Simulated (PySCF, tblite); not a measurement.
# PhCH2CHFCH3: geometry, infrared bands, NMR shifts and electronic excitations

Wanted: the infrared bands, NMR shifts and electronic excitations of PhCH2CHFCH3 (`C[C@H](F)Cc1ccccc1`), by calculation.

Computed with tblite 0.8.0 and PySCF 2.14.0, with density-fitted response routines of our own, on a single molecule in the gas phase. Atoms are numbered from 0 throughout.

**1. Starting geometry**

21 atoms, charge 0, multiplicity 1; geometry from: GFN2-xTB.

Bonds of the start (Å): C0–C1 1.52, C1–F2 1.39, C1–C3 1.53, C3–C4 1.50, C4–C5 1.39, C5–C6 1.38, C6–C7 1.38, C7–C8 1.38, C8–C9 1.38, C9–C4 1.39, C0–H10 1.09, C0–H11 1.09, C0–H12 1.09, C1–H13 1.10, C3–H14 1.09, C3–H15 1.09, C5–H16 1.08, C6–H17 1.08, C7–H18 1.08, C8–H19 1.08, C9–H20 1.08.

**2. Harmonic vibrations with GFN2-xTB**

Job settings and geometry (Å):

```
{"job": {"kind": "ir", "xc": "GFN2-xTB", "basis": "xTB"}, "charge": 0, "multiplicity": 1}
C     -2.323171    -0.335318     0.957519
C     -2.001641     0.771426    -0.031730
F     -3.182322     1.200566    -0.618986
C     -1.044948     0.326045    -1.142517
C      0.327249     0.060754    -0.592972
C      0.775704    -1.236395    -0.382060
C      2.031999    -1.470502     0.149891
C      2.854982    -0.408511     0.481876
C      2.417546     0.888771     0.273815
C      1.163008     1.120393    -0.260152
H     -3.027671     0.024664     1.703458
H     -2.767801    -1.181496     0.438657
H     -1.411039    -0.655809     1.452538
H     -1.597136     1.649635     0.488756
H     -1.003587     1.121518    -1.890465
H     -1.449155    -0.569784    -1.617221
H      0.138937    -2.070828    -0.639622
H      2.369078    -2.485081     0.304559
H      3.835006    -0.590331     0.897515
H      3.056825     1.722333     0.525423
H      0.829217     2.134892    -0.426198
```

**Question.** This job is followed by: PBE0-D3(BJ)/def2-SVP geometry optimisation, gas phase; GIAO PBE0/pcSseg-1 NMR shielding, non-relativistic, gas phase; TDDFT wB97X-D/def2-SVPD, vertical, gas phase, core orbitals frozen in the response; GIAO wB97X-D/pcSseg-1 NMR shielding, non-relativistic, gas phase. What will the session give for the following? strongest single infrared mode (GFN2-xTB); zero-point energy (GFN2-xTB); point group; rotational constants (main isotopes); ¹³C shifts against TMS (PBE0/pcSseg-1, means over atoms taken as alike); ¹H shifts against TMS (PBE0/pcSseg-1, means over atoms taken as alike); ¹⁹F shifts against CFCl3 (PBE0/pcSseg-1); lowest singlet (wB97X-D/def2-SVPD); brightest single state of those computed; lowest triplet; vertical ionisation energy (ΔSCF); range of the shift of F2.

The runs gave:

| quantity | value |
| --- | --- |
| strongest single infrared mode (GFN2-xTB) | 3085 cm⁻¹, 103 km/mol |
| zero-point energy (GFN2-xTB) | 108.6 kcal/mol |
| point group | C1 |
| rotational constants (main isotopes) | 3.13, 0.72, 0.66 GHz |
| ¹³C shifts against TMS (PBE0/pcSseg-1, means over atoms taken as alike) | 142.8, 135.3, 134.4, 132.4, 92.3, 46.7, 20.6 ppm |
| ¹H shifts against TMS (PBE0/pcSseg-1, means over atoms taken as alike) | 7.45, 7.38, 7.30, 4.43, 3.26, 2.40, 1.07 ppm |
| ¹⁹F shifts against CFCl3 (PBE0/pcSseg-1) | -188.1 ppm |
| measured, and computed on the same scale | F2 δ -170.8, -188.1 ppm |
| lowest singlet (wB97X-D/def2-SVPD) | 5.42 eV (229 nm), f = 0.001 |
| brightest single state of those computed | state 4, 7.00 eV, f = 0.786 |
| lowest triplet | 4.16 eV |
| vertical ionisation energy (ΔSCF) | 9.03 eV |
| range of the shift of F2 | -188.1 to -183.9 ppm |

What this shows: All 57 modes are real, so the xTB geometry is a minimum. The strongest single mode, at 3085 cm⁻¹, is carried by H19, H17, H16, H20. GFN2-xTB is a fitted tight-binding method: band positions and strengths are rough. Its intensities can rank the bands wrongly. The optimisation took 6 steps and gained 0.058 eV; among the close pairs (by a distance rule), C0–H12 changed most, from 1.086 to 1.100 Å. The one measured ¹⁹F shift is missed by -17.3 ppm (computed less measured, unscaled). Vibration, temperature and solvent are missing from the calculation, and it holds one conformer, so part of the miss against the measured shifts is not the functional's. NICS(1)zz of -29 ppm above the planar ring from C4 marks a diatropic (aromatic) ring current. The lowest singlet, at 5.42 eV, is HOMO→LUMO 0.34, HOMO−1→LUMO+1 0.25 and is dark; of the 10 states computed, the strongest absorption comes from states 3 to 4 together at 7.00 eV. The lowest triplet lies 1.25 eV below the lowest singlet (triplets in Tamm-Dancoff, singlets in full TDDFT). ΔSCF puts the ionisation energy at 9.03 eV, 0.05 eV above −ε(HOMO). Across the 2 runs the shift of F2 moves most, between -188.1 (PBE0/pcSseg-1) and -183.9 ppm (wB97X-D/pcSseg-1).

**Sources of the measured values.**

G. Saielli, R. Bini, A. Bagno, Computational 19F NMR. 2. Organic compounds, RSC Adv. 2014, ESI (exp. from Berger-Braun-Kalinowski 1994 and Everett 1995) reports: ¹⁹F shift of F2 against CFCl3 (phase not stated) -170.8 ppm.

Wall-clock times with 21 atoms in the input, where recorded: PBE0/pcSseg-1 NMR shielding, 66 s; wB97X-D/pcSseg-1 NMR shielding, 66 s; PBE0-D3(BJ)/def2-SVP geometry optimisation, 3.1 min; TDDFT wB97X-D/def2-SVPD, 6.1 min. They ran on one thread (processor not recorded). This isn't a like-for-like benchmark.
